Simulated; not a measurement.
# TaCo3: the cost of one run

Program: an electronic-structure code. Level of theory: DFT PBE, scalar-relativistic, plane waves, PAW. These are calculated values, not measurements.

## (1) The system as given

The structure is cubic, space group Pm-3m (No. 221). Conventional cell: a = 3.623 Å, b = 3.623 Å, c = 3.623 Å, α = 90.00°, β = 90.00°, γ = 90.00°. Ta (site symmetry m-3m) has 12 Co at 2.56 Å as nearest neighbours. Co (site symmetry 4/mmm) has 4 Ta at 2.56 Å and 8 Co at 2.56 Å as nearest neighbours.

Structure file:

```cif
data_structure
_symmetry_space_group_name_H-M 'Pm-3m'
_symmetry_Int_Tables_number 221
_cell_length_a 3.6227
_cell_length_b 3.6227
_cell_length_c 3.6227
_cell_angle_alpha 90.000
_cell_angle_beta 90.000
_cell_angle_gamma 90.000
_cell_volume 47.55
loop_
_atom_site_label
_atom_site_type_symbol
_atom_site_symmetry_multiplicity
_atom_site_Wyckoff_symbol
_atom_site_fract_x
_atom_site_fract_y
_atom_site_fract_z
_atom_site_occupancy
Ta1 Ta 1 a 0.00000 0.00000 0.00000 1
Co1 Co 3 c 0.00000 0.50000 0.50000 1
```

(A quick probe on a coarse mesh, which set the mesh and smearing, is not shown.)

## (3) Full relaxation

The input, input.yaml:

```yaml
crystal:
  lattice:
    - [3.62272284, 0.0, 0.0]
    - [0.0, 3.62272284, 0.0]
    - [0.0, 0.0, 3.62272284]
  atoms:
    - { symbol: Ta, position: [0.0, 0.0, 0.0] }
    - { symbol: Co, position: [0.0, 0.5, 0.5] }
    - { symbol: Co, position: [0.5, 0.5, 0.0] }
    - { symbol: Co, position: [0.5, 0.0, 0.5] }
basis:
  ecutwfc: 420
kpoints:
  mp_grid: { grid: [12, 12, 12] }
hamiltonian:
  xc: pbe
scf:
  occupations: { method: gaussian, width: 0.1 }
output:
  forces: true
  stress: true
  eigenvalues: true
relax:
  adjacent_minimum: "off"
  f_tol: 0.01
  max_steps: 80
  cell: { stress_tol: 0.05 }
```

Run with:

```
> dft run input.yaml --threads 1 --pin off --max-ram 2560MiB --backend cpu --events-out ev --progress --plain --runs-dir out
```

What time and memory should one allow on 1 thread of Intel Xeon Platinum 8259CL at 2.50GHz (Skylake/Cascade Lake), shared host?

About 42 s, with a peak of 0.48 GiB.
